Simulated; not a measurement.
**GeH₅O (doublet): one geometry, many settings at distance O1–H3 along a hydrogen transfer = 0.892 Å**

What do other methods and options give for GeH₅O (doublet) at this geometry, and how long do they take?

Program: an electronic-structure code, Gaussian basis. Level of theory: the settings change from run to run. These are calculated values, not measurements.

4 further runs of the same task are left out: 4 that didn't finish.

## 1. The geometry

The geometry derives from fragments relaxed apart (PBE0/def2-TZVP) and kept rigid, so it is no stationary point. A hydrogen atom is moved between rigid fragments. No spin-orbit coupling is included. The filled d shell of Ge may be among the frozen orbitals whatever the setting's name suggests; the logs give the count.

7 atoms, charge 0, spin multiplicity 2.

Atoms are counted from 1 here; the program's logs count them from 0.

Bond lengths: O1–H2 0.960 Å, O1–H3 0.892 Å, Ge4–H5 1.539 Å, Ge4–H6 1.539 Å, Ge4–H7 1.539 Å. Angles: H2–O1–H3 105.1°, H5–Ge4–H6 111.2°, H5–Ge4–H7 111.2°, H6–Ge4–H7 111.2°.

As a file:

```xyz
7
GeH5O
O    -2.62281   -0.00997    0.00000
H    -2.87212    0.91661    0.00000
H    -1.73081   -0.00997    0.00000
Ge    0.59719   -0.00997    0.00000
H     1.06586   -1.47588    0.00000
H     1.06586    0.72299   -1.26952
H     1.06586    0.72299    1.26952
```

## 2. CCSD on ROHF/cc-pVDZ

Input file in.yaml:

```yaml
crystal:
  periodic: [false, false, false]
  atoms:
    - {symbol: O, position_ang: [-2.622810, -0.009969, -0.000001]}
    - {symbol: H, position_ang: [-2.872119, 0.916606, -0.000001]}
    - {symbol: H, position_ang: [-1.730810, -0.009969, -0.000001]}
    - {symbol: Ge, position_ang: [0.597190, -0.009969, 0.000000]}
    - {symbol: H, position_ang: [1.065858, -1.475884, 0.000000]}
    - {symbol: H, position_ang: [1.065860, 0.722988, -1.269519]}
    - {symbol: H, position_ang: [1.065858, 0.722988, 1.269520]}
basis:
  gaussian: {orbitals: cc-pVDZ}
magnetization: {spin_polarized: false, initial_magnetization: 1}
correlation: {method: ccsd, electrons: outside_noble_gas}
scf: {omitted_lower_state_checks: [cluster_reference]}
```

On the command line:

```sh
$ dft run in.yaml --threads 1 --pin off --events-out ev --progress --plain --max-ram 2502MiB
```

What it wrote:

```text
Functional definition: HF
  name "HF"
  cite "Fock, Z. Phys. 61, 126 (1930) doi:10.1007/BF01340294"
  parent pbe
  exchange = exact_x
  correlation = 0
these checks for a lower state are left out or cut short: cluster_reference
670 factors; integrals over basis functions are off by at most 1.5e-3 eV
mean field evaluation 1: about -58585.0296 eV, gradient 3.2e1 eV
mean field evaluation 2: about -58585.0341 eV, gradient 3.2e1 eV
mean field evaluation 4: about -58587.3659 eV, gradient 2.1e0 eV
mean field evaluation 8: about -58587.3911 eV, gradient 6.7e-5 eV
mean field -58587.39109928 eV, -2153.0469109384 hartree, gradient 1.6e-6 eV, S^2 0.750000; 0 other end points of the search recorded, 0 dependent functions left out
15 core orbitals not correlated: weight in the atoms' cores, before any rotation towards them, 0.999 or more for the frozen orbitals, at most 0.000 for the correlated occupied ones
reference -58587.39109928 eV, -2153.0469109384 hartree; 8, 7 occupied and 43, 44 virtual orbitals, 670 factors
second order -8.01925683 eV of doubles, -0.02788997 eV of singles
cycle   1  -8.68360682 eV  change   -6.4e-1 eV  update   6.4e-2
cycle   2  -8.96469145 eV  change   -2.8e-1 eV  update   2.2e-2
cycle   3  -8.99488472 eV  change   -3.0e-2 eV  update   8.0e-3
cycle   4  -8.99291967 eV  change    2.0e-3 eV  update   2.9e-3
cycle   5  -8.99254559 eV  change    3.7e-4 eV  update   1.2e-3
cycle   6  -8.99235008 eV  change    2.0e-4 eV  update   4.6e-4
cycle   7  -8.99229280 eV  change    5.7e-5 eV  update   1.7e-4
cycle   8  -8.99236201 eV  change   -6.9e-5 eV  update   6.3e-5
cycle   9  -8.99238587 eV  change   -2.4e-5 eV  update   2.0e-5
cycle  10  -8.99238177 eV  change    4.1e-6 eV  update   7.6e-6
Total energy: -58596.38348105 eV, -2153.3773748733 hartree
Checks for a lower state left out: cluster_reference
```

Wall time 0.75 s (1 thread of AMD EPYC 9R45, shared host).

From the report: correlation -8.9924 eV; T1 0.012; largest double amplitude 0.04.

## 3. CCSD/STO-3G

Changes to in.yaml since step 2:

```diff
@@ -11,5 +11,5 @@
 basis:
-  gaussian: {orbitals: cc-pVDZ}
+  gaussian: {orbitals: STO-3G}
 magnetization: {spin_polarized: false, initial_magnetization: 1}
+hamiltonian: {xc: {name: PBE}}
 correlation: {method: ccsd, electrons: outside_noble_gas}
-scf: {omitted_lower_state_checks: [cluster_reference]}
```

Same command.

What it wrote, cut to the lines that bear on the results:

```text
Functional definition: PBE
  name "PBE"
  cite "Perdew, Burke & Ernzerhof, Phys. Rev. Lett. 77, 3865 (1996) doi:10.1103/PhysRevLett.77.3865"
  parent pbe
[...]
310 factors; integrals over basis functions are off by at most 3.1e-5 eV
[...]
mean field -57949.38915332 eV, -2129.6007718779 hartree, gradient 1.6e-6 eV, S^2 0.750000; 6 other end points of the search recorded, 0 dependent functions left out
15 core orbitals not correlated, not the lowest: weight in the atoms' cores, before any rotation towards them, 0.894 or more for the frozen orbitals, at most 0.033 for the correlated occupied ones
reference -57914.51591654 eV, -2128.3192040640 hartree; 8, 7 occupied and 5, 6 virtual orbitals, 310 factors
second order -1.83809949 eV of doubles, -0.29768918 eV of singles
cycle   1  -2.65781591 eV  change   -5.3e-1 eV  update   6.2e-2
[...]
cycle   9  -2.97990099 eV  change   -9.3e-6 eV  update   1.5e-5
Total energy: -57917.49581753 eV, -2128.4287134055 hartree
```

It took 1.8 s on 1 thread of AMD EPYC 9R45, shared host.

From the report: correlation -2.9799 eV; T1 0.031; largest double amplitude 0.07. The orbitals are Kohn-Sham ones, so correlation energy and T1 don't compare with those on Hartree-Fock orbitals.

## 4. CASSCF(7,6)/STO-3G

Changes to in.yaml since step 3:

```diff
@@ -11,5 +11,4 @@
 basis:
-  gaussian: {orbitals: STO-3G}
+  gaussian: {orbitals: STO-3G, point_charges: [{charge: -1.00, position_ang: [5.090, -0.741, 0.950]}]}
 magnetization: {spin_polarized: false, initial_magnetization: 1}
-hamiltonian: {xc: {name: PBE}}
-correlation: {method: ccsd, electrons: outside_noble_gas}
+correlation: {active_space: {window: {electrons: 7, orbitals: 6}}}
```

Same command.

What it wrote, cut to the lines that bear on the results:

```text
Functional definition: HF
  name "HF"
  cite "Fock, Z. Phys. 61, 126 (1930) doi:10.1007/BF01340294"
  parent pbe
[...]
310 factors; integrals over basis functions are off by at most 3.1e-5 eV
[...]
mean field -57916.44847106 eV, -2128.3902241326 hartree, gradient 1.3e-6 eV, S^2 0.750000; 0 other end points of the search recorded, 0 dependent functions left out
reference -57916.44847106 eV, -2128.3902241326 hartree; 23, 22 occupied and 5, 6 virtual orbitals, 310 factors
state -57917.46278825 eV, -2128.4274996019 hartree
[...]
Total energy: -57917.46278825 eV, -2128.4274996019 hartree
```

Run time: 0.81 s. Hardware: 1 thread of AMD EPYC 9R45, shared host.

From the report: 300 determinants; active occupations 2.00, 1.98, 1.97, 1.00, 0.03, 0.02.

## 5. CCSD(T) on ROHF/cc-pVDZ

Changes to in.yaml since step 4:

```diff
@@ -11,4 +11,6 @@
 basis:
-  gaussian: {orbitals: STO-3G, point_charges: [{charge: -1.00, position_ang: [5.090, -0.741, 0.950]}]}
+  gaussian: {orbitals: cc-pVDZ}
 magnetization: {spin_polarized: false, initial_magnetization: 1}
-correlation: {active_space: {window: {electrons: 7, orbitals: 6}}}
+correlation: {method: ccsd_t, electrons: outside_noble_gas}
+accuracy: high
+scf: {lower_state_search: off}
```

Same command.

What it wrote, cut to the lines that bear on the results:

```text
Functional definition: HF
  name "HF"
  cite "Fock, Z. Phys. 61, 126 (1930) doi:10.1007/BF01340294"
  parent pbe
[...]
1411 factors; integrals over basis functions are off by at most 7.9e-9 eV
[...]
mean field -58587.39121512 eV, -2153.0469151955 hartree, gradient 2.6e-8 eV, S^2 0.750000; 0 other end points of the search recorded, 0 dependent functions left out
15 core orbitals not correlated: weight in the atoms' cores, before any rotation towards them, 0.999 or more for the frozen orbitals, at most 0.000 for the correlated occupied ones
reference -58587.39121512 eV, -2153.0469151955 hartree; 8, 7 occupied and 43, 44 virtual orbitals, 1411 factors
second order -8.01931333 eV of doubles, -0.02788993 eV of singles
cycle   1  -8.68361221 eV  change   -6.4e-1 eV  update   6.4e-2
[...]
cycle  22  -8.99238707 eV  change  -4.3e-10 eV  update   1.2e-9
perturbative correction -0.14852206 eV, -0.0054580850 hartree
Total energy: -58596.53212425 eV, -2153.3828374100 hartree
Checks for a lower state left out: stability, starts, cluster_reference, orbital_swaps, neighbouring_geometries, increment
```

Run time: 2.2 s. Hardware: 1 thread of AMD EPYC 9R45, shared host; peak memory 0.32 GiB.

From the report: correlation -9.1409 eV; T1 0.012; largest double amplitude 0.04.

## 6. MP2 on UHF/cc-pVDZ

Changes to in.yaml since step 5:

```diff
@@ -12,5 +12,4 @@
   gaussian: {orbitals: cc-pVDZ}
-magnetization: {spin_polarized: false, initial_magnetization: 1}
-correlation: {method: ccsd_t, electrons: outside_noble_gas}
-accuracy: high
+magnetization: {spin_polarized: true, initial_magnetization: 1}
+correlation: {method: mp2, electrons: outside_noble_gas}
 scf: {lower_state_search: off}
```

Same command.

What it wrote, cut to the lines that bear on the results:

```text
Functional definition: HF
  name "HF"
  cite "Fock, Z. Phys. 61, 126 (1930) doi:10.1007/BF01340294"
  parent pbe
[...]
670 factors; integrals over basis functions are off by at most 1.5e-3 eV
[...]
mean field -58587.43794292 eV, -2153.0486324107 hartree, gradient 1.4e-6 eV, S^2 0.754528; 0 other end points of the search recorded, 0 dependent functions left out
15 core orbitals not correlated: weight in the atoms' cores, before any rotation towards them, 0.999 or more for the frozen orbitals, at most 0.000 for the correlated occupied ones
reference -58587.43794292 eV, -2153.0486324107 hartree; 8, 7 occupied and 43, 44 virtual orbitals, 670 factors
second order -8.00685858 eV of doubles, -0.00000000 eV of singles
Total energy: -58595.44480151 eV, -2153.3428790363 hartree
Checks for a lower state left out: stability, starts, cluster_reference, orbital_swaps, neighbouring_geometries, increment
```

Wall time 0.33 s (1 thread of AMD EPYC 9R45, shared host).

From the report: ⟨S²⟩ of the determinant 0.755 (pure doublet: 0.75).

## 7. CCSDT/6-31G

Changes to in.yaml since step 6:

```diff
@@ -11,5 +11,5 @@
 basis:
-  gaussian: {orbitals: cc-pVDZ}
+  gaussian: {orbitals: 6-31G}
 magnetization: {spin_polarized: true, initial_magnetization: 1}
-correlation: {method: mp2, electrons: outside_noble_gas}
-scf: {lower_state_search: off}
+hamiltonian: {xc: {name: PBE}}
+correlation: {method: ccsdt, electrons: outside_noble_gas, diis_vectors: 1}
```

Same command.

What it wrote, cut to the lines that bear on the results:

```text
Functional definition: PBE
  name "PBE"
  cite "Perdew, Burke & Ernzerhof, Phys. Rev. Lett. 77, 3865 (1996) doi:10.1103/PhysRevLett.77.3865"
  parent pbe
[...]
871 factors; integrals over basis functions are off by at most 1.0e-7 eV
[...]
mean field -58622.75295394 eV, -2154.3464351281 hartree, gradient 1.8e-6 eV, S^2 0.751082; 0 other end points of the search recorded, 0 dependent functions left out
15 core orbitals not correlated: weight in the atoms' cores, before any rotation towards them, 0.998 or more for the frozen orbitals, at most 0.001 for the correlated occupied ones
reference -58576.87352596 eV, -2152.6603972480 hartree; 8, 7 occupied and 25, 26 virtual orbitals, 871 factors
second order -5.04304316 eV of doubles, -0.34527849 eV of singles
cycle   1  -5.65805491 eV  change   -2.8e-1 eV  update   6.6e-2
[...]
cycle  29  -6.02485047 eV  change   -3.6e-8 eV  update   9.6e-7
Total energy: -58582.89837642 eV, -2152.8818064189 hartree
```

Wall time 6.5 s (1 thread of AMD EPYC 9R45, shared host).

From the report: ⟨S²⟩ of the determinant 0.751 (pure doublet: 0.75); correlation -6.0249 eV; T1 0.022; largest double amplitude 0.04. The orbitals are Kohn-Sham ones, so correlation energy and T1 don't compare with those on Hartree-Fock orbitals.

## 8. CISD/cc-pVDZ

Changes to in.yaml since step 7:

```diff
@@ -11,5 +11,5 @@
 basis:
-  gaussian: {orbitals: 6-31G}
-magnetization: {spin_polarized: true, initial_magnetization: 1}
-hamiltonian: {xc: {name: PBE}}
-correlation: {method: ccsdt, electrons: outside_noble_gas, diis_vectors: 1}
+  gaussian: {orbitals: cc-pVDZ}
+magnetization: {spin_polarized: false, initial_magnetization: 1}
+correlation: {active_space: {ras: {orbitals: [7, 1, 43], electrons: 15, max_holes: 2, max_particles: 2}, fixed_orbitals: true}}
+accuracy: high
```

The command is unchanged.

What it wrote:

```text
Functional definition: HF
  name "HF"
  cite "Fock, Z. Phys. 61, 126 (1930) doi:10.1007/BF01340294"
  parent pbe
  exchange = exact_x
  correlation = 0
1411 factors; integrals over basis functions are off by at most 7.9e-9 eV
mean field evaluation 1: about -58585.0036 eV, gradient 3.2e1 eV
mean field evaluation 2: about -58585.0341 eV, gradient 3.2e1 eV
mean field evaluation 4: about -58587.3642 eV, gradient 2.1e0 eV
mean field evaluation 8: about -58587.3911 eV, gradient 8.6e-2 eV
mean field -58587.39121512 eV, -2153.0469151955 hartree, gradient 2.6e-8 eV, S^2 0.750000; 0 other end points of the search recorded, 0 dependent functions left out
reference -58587.39121512 eV, -2153.0469151955 hartree; 23, 22 occupied and 43, 44 virtual orbitals, 1411 factors
state -58595.60406757 eV, -2153.3487319563 hartree
Total energy: -58595.60406757 eV, -2153.3487319563 hartree
```

Wall time 4.5 s (1 thread of AMD EPYC 9R45, shared host).

From the report: 119,667 determinants.

## 9. CCSD(T) on UHF/cc-pVDZ

Changes to in.yaml since step 8:

```diff
@@ -12,4 +12,4 @@
   gaussian: {orbitals: cc-pVDZ}
-magnetization: {spin_polarized: false, initial_magnetization: 1}
-correlation: {active_space: {ras: {orbitals: [7, 1, 43], electrons: 15, max_holes: 2, max_particles: 2}, fixed_orbitals: true}}
+magnetization: {spin_polarized: true, initial_magnetization: 1}
+correlation: {method: ccsd_t, electrons: outside_noble_gas}
 accuracy: high
```

Same command.

What it wrote, cut to the lines that bear on the results:

```text
Functional definition: HF
  name "HF"
  cite "Fock, Z. Phys. 61, 126 (1930) doi:10.1007/BF01340294"
  parent pbe
[...]
1411 factors; integrals over basis functions are off by at most 7.9e-9 eV
[...]
mean field -58587.43805874 eV, -2153.0486366670 hartree, gradient 2.4e-8 eV, S^2 0.754528; 0 other end points of the search recorded, 0 dependent functions left out
15 core orbitals not correlated: weight in the atoms' cores, before any rotation towards them, 0.999 or more for the frozen orbitals, at most 0.000 for the correlated occupied ones
reference -58587.43805874 eV, -2153.0486366670 hartree; 8, 7 occupied and 43, 44 virtual orbitals, 1411 factors
second order -8.00691504 eV of doubles, -0.00000000 eV of singles
cycle   1  -8.64140093 eV  change   -6.3e-1 eV  update   6.3e-2
[...]
cycle  23  -8.94992834 eV  change  -1.8e-10 eV  update   1.1e-9
perturbative correction -0.14795972 eV, -0.0054374193 hartree
Total energy: -58596.53594679 eV, -2153.3829778861 hartree
```

It took 2.5 s on 1 thread of AMD EPYC 9R45, shared host; peak memory 0.32 GiB.

From the report: ⟨S²⟩ of the determinant 0.755 (pure doublet: 0.75); correlation -9.0979 eV; T1 0.010; largest double amplitude 0.04.

## 10. The runs in one table

Where basis and cores are those of an earlier UCCSDT(Q)/cc-pVDZ run (-58596.5704 eV), and the state is the same kind, the miss against it is given.

| level | correlated | functions | energy (eV) | from UCCSDT(Q) (meV) | time |
| --- | --- | --- | --- | --- | --- |
| CCSD on ROHF/cc-pVDZ | outside noble gas | 66 | -58596.3835 | 186.9 | 0.75 s |
| CCSD/STO-3G (on PBE orbitals) | outside noble gas | 28 | -57917.4958 |  | 1.8 s |
| CASSCF(7,6)/STO-3G (beside a point charge) |  | 28 | -57917.4628 |  | 0.81 s |
| CCSD(T) on ROHF/cc-pVDZ | outside noble gas | 66 | -58596.5321 | 38.3 | 2.2 s |
| MP2 on UHF/cc-pVDZ | outside noble gas | 66 | -58595.4448 | 1125.6 | 0.33 s |
| CCSDT/6-31G (on PBE orbitals) | outside noble gas | 48 | -58582.8984 |  | 6.5 s |
| CISD/cc-pVDZ | outside noble gas | 66 | -58595.6041 | 966.4 | 4.5 s |
| CCSD(T) on UHF/cc-pVDZ | outside noble gas | 66 | -58596.5359 | 34.5 | 2.5 s |

## 11. Results

```
quantity                                 value
    runs                                     8
quickest            MP2 on UHF/cc-pVDZ, 0.33 s
 slowest  CCSDT/6-31G (on PBE orbitals), 6.5 s
```

What this shows: Total energies in different bases, with other cores or another treatment of relativity can't be set against each other. CCSDT/6-31G (on PBE orbitals) took 20 times as long as MP2 on UHF/cc-pVDZ; the jobs differ in more than the method. Among the correlated runs with a miss given, it spans +34 to +1126 meV.
